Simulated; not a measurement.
**InP3: candidate structures**

2 trial structures of InP3 are relaxed, then compared.

Program: an electronic-structure code. Level of theory: DFT PBE, scalar-relativistic, plane waves, PAW. These are calculated values, not measurements.

## (1) The structure to begin with

It takes space group R-3m (No. 166, trigonal). The conventional cell has a = 7.449 Å, b = 7.449 Å, c = 9.885 Å, α = 90.00°, β = 90.00°, γ = 120.00°. Around In (site symmetry 3m) lie 6 P at 2.64 to 2.90 Å. Around P (site symmetry m) lie 2 P at 2.20 Å and 2 In at 2.64 to 2.90 Å.

Structure file:

```
In P
1.0
     3.72450    2.15034    3.29500
    -3.72450    2.15034    3.29500
     0.00000   -4.30068    3.29500
In P
2 6
Direct
  0.27550 0.27550 0.27550
  0.72450 0.72450 0.72450
  0.79630 0.24140 0.79630
  0.79630 0.79630 0.24140
  0.24140 0.79630 0.79630
  0.20370 0.75860 0.20370
  0.75860 0.20370 0.20370
  0.20370 0.20370 0.75860
```

This is candidate A: structure reported for this formula (R-3m, No. 166).

## (2) A first look at the start (candidate A)

The input, input.yaml:

```yaml
crystal:
  lattice:
    - [3.7244993001, 2.1503406735, 3.295]
    - [-3.7244993001, 2.1503406735, 3.295]
    - [0.0, -4.300681347, 3.295]
  atoms:
    - { symbol: In, position: [0.2755, 0.2755, 0.2755] }
    - { symbol: In, position: [0.7245, 0.7245, 0.7245] }
    - { symbol: P, position: [0.7963, 0.2414, 0.7963] }
    - { symbol: P, position: [0.7963, 0.7963, 0.2414] }
    - { symbol: P, position: [0.2414, 0.7963, 0.7963] }
    - { symbol: P, position: [0.2037, 0.7586, 0.2037] }
    - { symbol: P, position: [0.7586, 0.2037, 0.2037] }
    - { symbol: P, position: [0.2037, 0.2037, 0.7586] }
basis:
  ecutwfc: 420
kpoints:
  mp_grid: { grid: [3, 3, 3] }
hamiltonian:
  xc: pbe
scf:
  occupations: { method: gaussian, width: 0.1 }
  lower_state_search: "off"
output:
  forces: true
  stress: true
  eigenvalues: true
```

Command:

```sh
dft run input.yaml --threads 1 --pin off --max-ram 2560MiB --backend cpu --events-out ev --progress --plain --runs-dir out
```

What it wrote, cut to the lines that bear on the results:

```text
Warning: RAYON_NUM_THREADS=1 ignored (pool sized by the plan → 1); use --threads N
[...]
Pseudopotentials: kind: paw
Pseudopotential: In, paw, valence charge 13, recommended cutoff 420 eV (normal), In.paw
Pseudopotential: P, paw, valence charge 5, recommended cutoff 420 eV (normal), P.paw
Functional definition: PBE
[...]
Crystal: 8 atoms, lattice volume = 158.337 Å³
Basis set: ecut = 420 eV, 3089 PW (Γ), exchange–correlation on 80×80×80 points (8 copies of the dense FFT grid, shifted against one another)
Bands: 36, of which v1, the nominal top of the filled ones, is band 28 counted from 1 (27 counted from 0)
Symmetry: 12 space group operations
Space group: R-3m (ITA 166), of the structure as read, at distance tolerance 5.4e-5 Å
[...]
Entropy (-TS):   -0.012151 eV (-1.519 meV/atom)
Fermi energy:    8.274185 eV
[...]
--- Forces (eV/Å), atoms counted from 1 ---
  atom   1  In     0.00000000    -0.00000000    -0.00121654
  atom   2  In     0.00000000     0.00000000     0.00121654
  atom   3  P     -0.19818942     0.11442472    -0.18486972
  atom   4  P      0.00000000    -0.22884943    -0.18486972
  atom   5  P      0.19818942     0.11442472    -0.18486972
  atom   6  P      0.19818942    -0.11442472     0.18486972
  atom   7  P     -0.19818942    -0.11442472     0.18486972
  atom   8  P      0.00000000     0.22884943     0.18486972
[...]
--- Stress (GPa, compression-positive) ---
        3.087220       0.000000       0.000000
        0.000000       3.087220       0.000000
        0.000000       0.000000       2.460541
  P = ⅓ Tr σ = 2.8783 GPa (28.783 kbar)
--- Band table (eV; the first three rows and the last of 6) ---
[...]
```

Wall time 1.6 s (1 thread of Intel Xeon 6975P-C (Granite Rapids), shared host); peak memory 0.41 GiB.

From the probe: pressure 2.9 GPa, largest force 0.29 eV/Å, gap on this mesh none (metal). The gap decides the next run's mesh: 6×6×6 points.

## (3) The relaxation (candidate A)

input.yaml, as its differences from that of step 2:

```diff
@@ -17,3 +17,3 @@
 kpoints:
-  mp_grid: { grid: [3, 3, 3] }
+  mp_grid: { grid: [6, 6, 6] }
 hamiltonian:
@@ -22,3 +22,2 @@
   occupations: { method: gaussian, width: 0.1 }
-  lower_state_search: "off"
 output:
@@ -27 +26,6 @@
   eigenvalues: true
+relax:
+  adjacent_minimum: "off"
+  f_tol: 0.01
+  max_steps: 80
+  cell: { stress_tol: 0.05 }
```

Command:

```sh
dft run input.yaml --threads 1 --pin off --max-ram 2560MiB --backend cpu --events-out ev --progress --plain --runs-dir out
```

What it wrote:

```text
Warning: RAYON_NUM_THREADS=1 ignored (pool sized by the plan → 1); use --threads N
Engine: dft, x86_64-unknown-linux-gnu
[... 4 set-up lines as earlier in the session ...]
  parameter kappa = 0.804
  parameter beta = 0.06672455060314922
  exchange = pbe_x(kappa = kappa, mu = beta*pi^2/3)
  correlation = pbe_c(beta = beta)
Crystal: 8 atoms, lattice volume = 158.337 Å³
Basis set: ecut = 420 eV, 3089 PW (Γ), exchange–correlation on 80×80×80 points (8 copies of the dense FFT grid, shifted against one another)
Bands: 36, of which v1, the nominal top of the filled ones, is band 28 counted from 1 (27 counted from 0)
[... 2 set-up lines as earlier in the session ...]
k-points: 32 of 216
Non-local potential: In, projectors of the file, l = 0: 2, l = 1: 2, l = 2: 2, l = 3: 2
Non-local potential: P, projectors of the file, l = 0: 2, l = 1: 2, l = 2: 2
PAW form: soft (Blöchl's): semilocal exchange-correlation on the pseudo side does not see the compensation charge
PAW one-centre angular grid: In, 590 points (default); XC on 64 Gauss nodes
PAW one-centre angular grid: P, 110 points (default); XC on 64 Gauss nodes
Initial density: superposition of atomic densities (neutral atoms: chi_scale 0, normalization atom), corrected by the library's trained network
Initial wavefunctions: pseudopotential atomic-orbital guess
Functional: x = pbe(κ = 0.804, μ = 0.2195149727645171), c = pbe(β = 0.06672455060314922)
SCF iter   1: F=—  HF=-15730.394528 eV  |F-HF|=—  |Δ(HF+E_count)|=         —  Δρ=2.24e-3  dr2=9.63e-3  ethr=1.77e-3  ⟨swp⟩=9.6  Hψ=6419  notcnv=0
preconditioner: auto → Kerker (q_TF=auto, 2.294 Å⁻¹)  [metal: Δε(μ)=0.095 eV  Ē_g=11.686 eV  σ=0.100 eV  W_gap=0.45  n_scr=26 (ndim 8)  ℏωp=22.1 eV  f_vac=0.000  D(μ)=1.08/eV (n_scr^D=0)]
SCF iter   2: F=—  HF=-15730.393452 eV  |F-HF|=—  |Δ(HF+E_count)|=   1.08e-3  Δρ=1.30e-3  dr2=3.57e-3  ethr=1.72e-5  ⟨swp⟩=2.4  Hψ=2331  notcnv=0  defer=1
SCF iter   3: F=—  HF=-15730.393177 eV  |F-HF|=—  |Δ(HF+E_count)|=   2.75e-4  Δρ=3.37e-4  dr2=2.01e-4  ethr=6.38e-6  ⟨swp⟩=2.0  Hψ=1578  notcnv=0  defer=1
SCF iter   4: F=—  HF=-15730.393170 eV  |F-HF|=—  |Δ(HF+E_count)|=   7.34e-6  Δρ=1.55e-4  dr2=3.88e-5  ethr=3.59e-7  ⟨swp⟩=2.2  Hψ=1952  notcnv=0  defer=1
SCF iter   5: F=—  HF=-15730.393164 eV  |F-HF|=—  |Δ(HF+E_count)|=   6.37e-6  Δρ=3.72e-5  dr2=3.23e-6  ethr=6.93e-8  ⟨swp⟩=2.0  Hψ=1881  notcnv=0  defer=1
SCF iter   6: F=—  HF=-15730.393164 eV  |F-HF|=—  |Δ(HF+E_count)|=   3.49e-7  Δρ=1.41e-5  dr2=5.08e-7  ethr=5.76e-9  ⟨swp⟩=2.7  Hψ=1871  notcnv=0  defer=1
SCF iter   7: F=-15730.393164 eV  HF=-15730.393164 eV  |F-HF|=4.07e-9  |Δ(HF+E_count)|=   1.22e-7  Δρ=2.89e-6  dr2=2.64e-8  ethr=1.79e-10  ⟨swp⟩=11.7  Hψ=5712  notcnv=0
SCF 1 converged in 7 iterations: F = -15730.393164 eV  dr2 = 2.64e-8
relax step   1: F+E_penalty+E_count = -15730.39316406 eV  Δ(F+E_penalty+E_count) = +0.000e0 eV  max|allowed force component| = 1.736e-1 eV/Å  Δτ_max = 0.0000 Å  P = +3.086 GPa  Ω = 158.337 Å³  (7 SCF iters, dr2 threshold 1.00e-7 eV, accepted)
Crystal: 8 atoms, lattice volume = 170.463 Å³
Basis set: ecut = 420 eV, 3341 PW (Γ), exchange–correlation on 80×80×80 points (8 copies of the dense FFT grid, shifted against one another)
Initial density: handed on by an earlier stage of this run
Initial wavefunctions: those handed on with the density
iter 1 solved again at ethr=2.59e-5 eV; its pass at ethr=3.10e-3 eV (dr2=1.45e-2 eV) is discarded
SCF iter   1: F=—  HF=-15730.442041 eV  |F-HF|=—  |Δ(HF+E_count)|=         —  Δρ=3.28e-3  dr2=1.45e-2  ethr=2.59e-5  ⟨swp⟩=2.1  Hψ=7649  notcnv=0
preconditioner: auto → Kerker (q_TF=auto, 2.266 Å⁻¹)  [metal: Δε(μ)=0.085 eV  Ē_g=11.475 eV  σ=0.100 eV  W_gap=0.41  n_scr=26 (ndim 8)  ℏωp=21.3 eV  f_vac=0.001  D(μ)=1.13/eV (n_scr^D=0)]
SCF iter   2: F=—  HF=-15730.441186 eV  |F-HF|=—  |Δ(HF+E_count)|=   8.55e-4  Δρ=1.97e-3  dr2=5.50e-3  ethr=2.59e-5  ⟨swp⟩=1.1  Hψ=1154  notcnv=0
SCF iter   3: F=—  HF=-15730.441702 eV  |F-HF|=—  |Δ(HF+E_count)|=   5.17e-4  Δρ=2.97e-4  dr2=1.75e-4  ethr=9.81e-6  ⟨swp⟩=3.0  Hψ=2233  notcnv=0
SCF iter   4: F=—  HF=-15730.441806 eV  |F-HF|=—  |Δ(HF+E_count)|=   1.03e-4  Δρ=7.46e-5  dr2=1.51e-5  ethr=3.13e-7  ⟨swp⟩=2.8  Hψ=2238  notcnv=0
SCF iter   5: F=—  HF=-15730.441819 eV  |F-HF|=—  |Δ(HF+E_count)|=   1.37e-5  Δρ=2.46e-5  dr2=1.41e-6  ethr=2.70e-8  ⟨swp⟩=2.0  Hψ=1674  notcnv=0
SCF iter   6: F=-15730.441821 eV  HF=-15730.441821 eV  |F-HF|=7.80e-9  |Δ(HF+E_count)|=   1.18e-6  Δρ=5.78e-6  dr2=1.11e-7  ethr=1.43e-9  ⟨swp⟩=8.4  Hψ=5481  notcnv=0
SCF 2 converged in 6 iterations: F = -15730.441821 eV  dr2 = 1.11e-7
relax step   2: F+E_penalty+E_count = -15730.44182064 eV  Δ(F+E_penalty+E_count) = -4.866e-2 eV  max|allowed force component| = 1.059e-1 eV/Å  Δτ_max = 0.0306 Å  P = -0.831 GPa  Ω = 170.463 Å³  energy of the carried Pulay correction = -2.586e-3 eV  (6 SCF iters, dr2 threshold 8.00e-7 eV, accepted)
Crystal: 8 atoms, lattice volume = 166.895 Å³
Basis set: ecut = 420 eV, 3293 PW (Γ), exchange–correlation on 80×80×80 points (8 copies of the dense FFT grid, shifted against one another)
iter 1 solved again at ethr=4.21e-6 eV; its pass at ethr=3.10e-3 eV (dr2=2.36e-3 eV) is discarded
SCF iter   1: F=—  HF=-15730.460674 eV  |F-HF|=—  |Δ(HF+E_count)|=         —  Δρ=1.55e-3  dr2=2.37e-3  ethr=4.21e-6  ⟨swp⟩=2.1  Hψ=7307  notcnv=0
preconditioner: auto → Kerker (q_TF=auto, 2.274 Å⁻¹)  [metal: Δε(μ)=0.104 eV  Ē_g=11.524 eV  σ=0.100 eV  W_gap=0.47  n_scr=26 (ndim 8)  ℏωp=21.5 eV  f_vac=0.000  D(μ)=0.99/eV (n_scr^D=0)]
SCF iter   2: F=—  HF=-15730.460209 eV  |F-HF|=—  |Δ(HF+E_count)|=   4.65e-4  Δρ=8.04e-4  dr2=7.27e-4  ethr=4.21e-6  ⟨swp⟩=2.3  Hψ=1818  notcnv=0
SCF iter   3: F=—  HF=-15730.460100 eV  |F-HF|=—  |Δ(HF+E_count)|=   1.09e-4  Δρ=1.46e-4  dr2=5.21e-5  ethr=1.30e-6  ⟨swp⟩=2.6  Hψ=2061  notcnv=0
SCF iter   4: F=—  HF=-15730.460105 eV  |F-HF|=—  |Δ(HF+E_count)|=   5.29e-6  Δρ=3.69e-5  dr2=4.05e-6  ethr=9.31e-8  ⟨swp⟩=2.4  Hψ=1754  notcnv=0
SCF iter   5: F=-15730.460107 eV  HF=-15730.460107 eV  |F-HF|=5.41e-8  |Δ(HF+E_count)|=   1.36e-6  Δρ=1.16e-5  dr2=3.71e-7  ethr=1.43e-9  ⟨swp⟩=8.4  Hψ=5741  notcnv=0
SCF 3 converged in 5 iterations: F = -15730.460107 eV  dr2 = 3.71e-7
relax step   3: F+E_penalty+E_count = -15730.46010658 eV  Δ(F+E_penalty+E_count) = -1.829e-2 eV  max|allowed force component| = 3.504e-2 eV/Å  Δτ_max = 0.0273 Å  P = +0.070 GPa  Ω = 166.895 Å³  energy of the carried Pulay correction = -1.845e-3 eV  (5 SCF iters, dr2 threshold 8.00e-7 eV, accepted)
Crystal: 8 atoms, lattice volume = 166.299 Å³
Basis set: ecut = 420 eV, 3275 PW (Γ), exchange–correlation on 80×80×80 points (8 copies of the dense FFT grid, shifted against one another)
iter 1 solved again at ethr=3.58e-7 eV; its pass at ethr=3.10e-3 eV (dr2=2.00e-4 eV) is discarded
SCF iter   1: F=—  HF=-15730.461449 eV  |F-HF|=—  |Δ(HF+E_count)|=         —  Δρ=3.49e-4  dr2=1.51e-4  ethr=3.58e-7  ⟨swp⟩=4.1  Hψ=6727  notcnv=0
preconditioner: auto → Kerker (q_TF=auto, 2.276 Å⁻¹)  [metal: Δε(μ)=0.108 eV  Ē_g=11.526 eV  σ=0.100 eV  W_gap=0.49  n_scr=26 (ndim 8)  ℏωp=21.5 eV  f_vac=0.000  D(μ)=0.98/eV (n_scr^D=0)]
SCF iter   2: F=—  HF=-15730.461442 eV  |F-HF|=—  |Δ(HF+E_count)|=   7.54e-6  Δρ=2.06e-4  dr2=5.82e-5  ethr=2.69e-7  ⟨swp⟩=1.1  Hψ=1155  notcnv=0
SCF iter   3: F=—  HF=-15730.461420 eV  |F-HF|=—  |Δ(HF+E_count)|=   2.20e-5  Δρ=2.54e-5  dr2=1.54e-6  ethr=1.04e-7  ⟨swp⟩=2.1  Hψ=1617  notcnv=0
SCF iter   4: F=—  HF=-15730.461420 eV  |F-HF|=—  |Δ(HF+E_count)|=   4.67e-7  Δρ=6.73e-6  dr2=1.06e-7  ethr=2.74e-9  ⟨swp⟩=3.0  Hψ=2427  notcnv=0
SCF iter   5: F=-15730.461420 eV  HF=-15730.461420 eV  |F-HF|=4.16e-9  |Δ(HF+E_count)|=   6.18e-8  Δρ=1.99e-6  dr2=1.06e-8  ethr=1.85e-10  ⟨swp⟩=7.9  Hψ=4920  notcnv=0
SCF 4 converged in 5 iterations: F = -15730.461420 eV  dr2 = 1.06e-8
relax step   4: F+E_penalty+E_count = -15730.46142039 eV  Δ(F+E_penalty+E_count) = -1.314e-3 eV  max|allowed force component| = 2.510e-2 eV/Å  Δτ_max = 0.0037 Å  P = +0.086 GPa  Ω = 166.299 Å³  energy of the carried Pulay correction = -1.720e-3 eV  (5 SCF iters, dr2 threshold 1.04e-7 eV, accepted)
Crystal: 8 atoms, lattice volume = 166.360 Å³
iter 1 solved again at ethr=1.88e-8 eV; its pass at ethr=3.10e-3 eV (dr2=1.05e-5 eV) is discarded
SCF iter   1: F=—  HF=-15730.461553 eV  |F-HF|=—  |Δ(HF+E_count)|=         —  Δρ=8.40e-5  dr2=1.19e-5  ethr=1.88e-8  ⟨swp⟩=3.1  Hψ=6202  notcnv=0
preconditioner: auto → Resta (q_TF=auto, 2.276 Å⁻¹)  ε∞=4.5  [insulator: Δε(μ)=0.114 eV  Ē_g=11.522 eV  σ=0.100 eV  W_gap=0.50  n_scr=26 (ndim 8)  ℏωp=21.5 eV  f_vac=0.000  D(μ)=0.95/eV (n_scr^D=0)  ε∞_Penn≈4.5]
SCF iter   2: F=—  HF=-15730.461532 eV  |F-HF|=—  |Δ(HF+E_count)|=   2.13e-5  Δρ=4.51e-5  dr2=2.94e-6  ethr=1.88e-8  ⟨swp⟩=2.4  Hψ=1628  notcnv=0
SCF iter   3: F=—  HF=-15730.461532 eV  |F-HF|=—  |Δ(HF+E_count)|=   4.53e-7  Δρ=7.38e-6  dr2=9.31e-8  ethr=5.25e-9  ⟨swp⟩=2.7  Hψ=1728  notcnv=0
SCF iter   4: F=-15730.461532 eV  HF=-15730.461532 eV  |F-HF|=3.40e-9  |Δ(HF+E_count)|=   8.02e-9  Δρ=1.70e-6  dr2=6.34e-9  ethr=7.03e-11  ⟨swp⟩=6.8  Hψ=4976  notcnv=0
SCF 5 converged in 4 iterations: F = -15730.461532 eV  dr2 = 6.34e-9
relax step   5: F+E_penalty+E_count = -15730.46153169 eV  Δ(F+E_penalty+E_count) = -1.113e-4 eV  max|allowed force component| = 8.629e-3 eV/Å  Δτ_max = 0.0012 Å  P = +0.024 GPa  Ω = 166.360 Å³  energy of the carried Pulay correction = -1.733e-3 eV  (4 SCF iters, dr2 threshold 3.94e-8 eV, accepted)
Initial wavefunctions: pseudopotential atomic-orbital guess (no wavefunctions were taken with the density)
iter 1 solved again at ethr=7.00e-7 eV; its pass at ethr=3.10e-3 eV (dr2=3.92e-4 eV) is discarded
SCF iter   1: F=—  HF=-15730.463650 eV  |F-HF|=—  |Δ(HF+E_count)|=         —  Δρ=7.03e-5  dr2=1.32e-6  ethr=7.00e-7  ⟨swp⟩=4.3  Hψ=9773  notcnv=0
preconditioner: auto → Resta (q_TF=auto, 2.276 Å⁻¹)  ε∞=4.5  [insulator: Δε(μ)=0.114 eV  Ē_g=11.522 eV  σ=0.100 eV  W_gap=0.51  n_scr=26 (ndim 8)  ℏωp=21.5 eV  f_vac=0.000  D(μ)=0.95/eV (n_scr^D=0)  ε∞_Penn≈4.5]
SCF iter   2: F=—  HF=-15730.463637 eV  |F-HF|=—  |Δ(HF+E_count)|=   1.32e-5  Δρ=3.39e-5  dr2=2.76e-7  ethr=2.36e-9  ⟨swp⟩=2.7  Hψ=2217  notcnv=0
SCF iter   3: F=—  HF=-15730.463638 eV  |F-HF|=—  |Δ(HF+E_count)|=   1.32e-6  Δρ=8.18e-6  dr2=1.99e-8  ethr=4.93e-10  ⟨swp⟩=2.1  Hψ=1984  notcnv=0
SCF iter   4: F=—  HF=-15730.463638 eV  |F-HF|=—  |Δ(HF+E_count)|=   7.48e-8  Δρ=4.03e-7  dr2=1.83e-10  ethr=3.55e-11  ⟨swp⟩=2.8  Hψ=2497  notcnv=0
SCF iter   5: F=-15730.463638 eV  HF=-15730.463638 eV  |F-HF|=1.46e-11  |Δ(HF+E_count)|=  1.15e-10  Δρ=9.47e-8  dr2=1.77e-11  ethr=1.00e-12  ⟨swp⟩=8.1  Hψ=5274  notcnv=0
SCF 6 converged in 5 iterations: F = -15730.463638 eV  dr2 = 1.77e-11
relax step   6: F+E_penalty+E_count = -15730.46363799 eV  Δ(F+E_penalty+E_count) = -2.106e-3 eV  max|allowed force component| = 8.483e-3 eV/Å  Δτ_max = 0.0000 Å  P = +0.037 GPa  Ω = 166.360 Å³  stress off target by 5.00e-2 GPa  SCF on the basis re-selected at this cell (its energy is not comparable with the rows above)  (5 SCF iters)
basis re-selected at this cell: Δ(F+E_penalty+E_count) = -2.106e-3 eV, ΔP = +0.013 GPa vs the last step (what re-selecting the basis moved, of the pressure what is left beyond the Pulay correction that the steps carried, after the strain that the cell walked since its last selection, with what the two solves' SCF thresholds leave and, on support functions, any second-order correction that the steps lacked; it is no measure of the basis error at this ecutwfc). This SCF's stress stands 5.00e-2 GPa from its target on what of the cell is left free (relax.cell.stress_tol is 5.00e-2 GPa) and its largest allowed force component is 8.48e-3 eV/Å (relax.f_tol is 1.00e-2 eV/Å): within both
SCF converged after 5 iterations
Free energy (F): -15730.463638 eV
Harris-Foulkes:  -15730.463638 eV  (|F-HF|=1.46e-11)
Internal energy: -15730.458886 eV  (E = F + TS)
E sigma→0 (E₀):  -15730.461262 eV
Entropy (-TS):   -0.004752 eV (-0.594 meV/atom)
Fermi energy:    7.786158 eV
--- Per-component energies (eV) ---
  E_band       = -44.116739
  E_kinetic    = 903.510749
  E_local      = -2938.855890  (includes V_loc(G=0)·N_el)
  E_nonlocal   = 938.114291
  E_hartree    = 1133.442433
  E_xc         = -797.507596
  E_vxc        = -560.666778  (∫ρ·V_xc dr)
  E_paw        = -11726.663045  (= ΣΔE_a)
  E_vpaw       = -653.104147  (= ΣTr[D̂ρ^β])
  E_aug_tail   = 0.000069  (compensation charges beyond the density's cutoff)
  E_ewald      = -3242.499898
  E_smearing   = -0.004752  (= −TS)
  E_closure    = -0.000000  (closes the sum)
  Σ components = -15730.463638   (vs F -15730.463638, Δ=0.00e0)
--- Forces (eV/Å), atoms counted from 1 ---
  atom   1  In     0.00000000     0.00000000    -0.00285866
  atom   2  In    -0.00000000    -0.00000000     0.00285866
  atom   3  P      0.00066650    -0.00038480    -0.00848272
  atom   4  P      0.00000000     0.00076960    -0.00848272
  atom   5  P     -0.00066650    -0.00038480    -0.00848272
  atom   6  P     -0.00066650     0.00038480     0.00848272
  atom   7  P      0.00066650     0.00038480     0.00848272
  atom   8  P     -0.00000000    -0.00076960     0.00848272
  max |Σ_I F_I| component: 4.63e-17 eV/Å
--- Stress (GPa, compression-positive) ---
        0.031115       0.000000      -0.000000
        0.000000       0.031115      -0.000000
       -0.000000      -0.000000       0.049957
  P = ⅓ Tr σ = 0.0374 GPa (0.374 kbar)
--- Band table (eV; the first three rows and the last of 32) ---
  k-point 0: bands = ["-6.6109", "-6.6109", "-6.5051", "-6.5051", "-6.4358", "-6.4244", "-6.4111", "-6.4111", "-6.3908", "-6.3908", "-6.1629", "-3.5949", "-3.5949", "-0.4535", "-0.4535", "0.1427", "1.4235", "2.9673", "2.9673", "3.5684", "4.5944", "4.5944", "4.6884", "5.7490", "5.7490", "5.7584", "7.1353", "7.1353", "7.2744", "7.5830", "10.1013", "10.2434", "10.2434", "11.3437", "12.3338", "12.3338"]
  k-point 1: bands = ["-6.6137", "-6.6036", "-6.5094", "-6.5009", "-6.4369", "-6.4326", "-6.4105", "-6.4100", "-6.3943", "-6.3929", "-6.0567", "-3.7751", "-3.5680", "-0.6684", "-0.5403", "0.3172", "1.6970", "2.8018", "3.0703", "3.6330", "4.3760", "4.5492", "5.0022", "5.1787", "5.6477", "6.0180", "6.7232", "6.9769", "7.5060", "8.6336", "10.2782", "10.5566", "10.6658", "11.5491", "11.8075", "12.5427"]
  k-point 2: bands = ["-6.6143", "-6.5864", "-6.5209", "-6.4968", "-6.4417", "-6.4363", "-6.4085", "-6.4071", "-6.3983", "-6.3980", "-5.8117", "-4.1774", "-3.5100", "-0.8384", "-0.7207", "0.3881", "2.2611", "2.7832", "3.3515", "3.4593", "3.9079", "4.2921", "5.1448", "5.3231", "5.3695", "6.1197", "6.6404", "6.6533", "8.4978", "9.5974", "10.5044", "10.9684", "11.1654", "11.2387", "12.1541", "12.3325"]
  k-point 31: bands = ["-6.5495", "-6.4966", "-6.4966", "-6.4812", "-6.4812", "-6.4286", "-6.4243", "-6.4243", "-6.4046", "-6.4046", "-5.2245", "-3.9485", "-3.9485", "-1.5495", "-1.5495", "-0.3085", "0.8395", "1.0290", "4.3793", "4.9315", "4.9315", "6.0585", "6.0585", "6.6909", "7.8248", "7.8248", "7.9693", "7.9693", "9.4085", "9.4975", "9.4975", "9.8057", "9.8057", "9.8645", "10.2738", "10.6974"]
--- Relaxed structure (5 steps of the walk, 5 accepted, 1 SCFs on fresh bases) ---
  F+E_penalty+E_count = -15730.46363799 eV   max|allowed force component| = 8.483e-3 eV/Å   (the final SCF, on the basis selected at the relaxed cell)
  cell:  # Å, volume = 166.3601 Å³
    - [3.7613147623347305, 2.1715960905408696, 3.3945261608867585]
    - [-3.7613147623347305, 2.1715960905408696, 3.3945261608867585]
    - [-1.4957681245717099e-33, -4.34319218108174, 3.3945261608867585]
  atoms:
    - { symbol: In, position: [0.271182841208196, 0.271182841208196, 0.27118284120819597] }
    - { symbol: In, position: [0.728817158791804, 0.728817158791804, 0.7288171587918041] }
    - { symbol: P, position: [0.7980303178608983, 0.24304494958937034, 0.7980303178608984] }
    - { symbol: P, position: [0.7980303178608984, 0.7980303178608984, 0.24304494958937034] }
    - { symbol: P, position: [0.24304494958937034, 0.7980303178608983, 0.7980303178608984] }
    - { symbol: P, position: [0.20196968213910177, 0.7569550504106299, 0.20196968213910174] }
    - { symbol: P, position: [0.7569550504106299, 0.20196968213910177, 0.20196968213910174] }
    - { symbol: P, position: [0.20196968213910174, 0.20196968213910174, 0.7569550504106299] }
```

Run time: 35 s. Hardware: 1 thread of Intel Xeon 6975P-C (Granite Rapids), shared host; peak memory 0.52 GiB.

Relaxation path:

```csv
step,energy from step 1 (eV/cell),largest force component (eV/Å),pressure (GPa),volume (Å³)
1,0.0000,0.1736,3.09,158.34
2,-0.0487,0.1059,-0.83,170.46
3,-0.0669,0.0350,0.07,166.89
4,-0.0683,0.0251,0.09,166.30
5,-0.0684,0.0086,0.02,166.36
6,-0.0705,0.0085,0.04,166.36
```

Step 1 is the start. Step 6 repeats the geometry before it on a plane-wave basis chosen anew for that cell, so its energy need not be comparable with the rows above.

Lengths and angles in the start's conventional setting:

|  | before | after | change |
| --- | --- | --- | --- |
| a (Å) | 7.449 | 7.523 | +1.0 % |
| b (Å) | 7.449 | 7.523 | +1.0 % |
| c (Å) | 9.885 | 10.184 | +3.0 % |
| volume (Å³/atom) | 19.79 | 20.80 | +5.1 % |
| shortest distance (Å) | 2.205 | 2.220 | +0.7 % |
| space group (0.01 Å) | R-3m | R-3m | same |

The run keeps the 12 symmetry operations of the start, so it could not have lowered the symmetry.

(Part 1 of 4 ends here.)
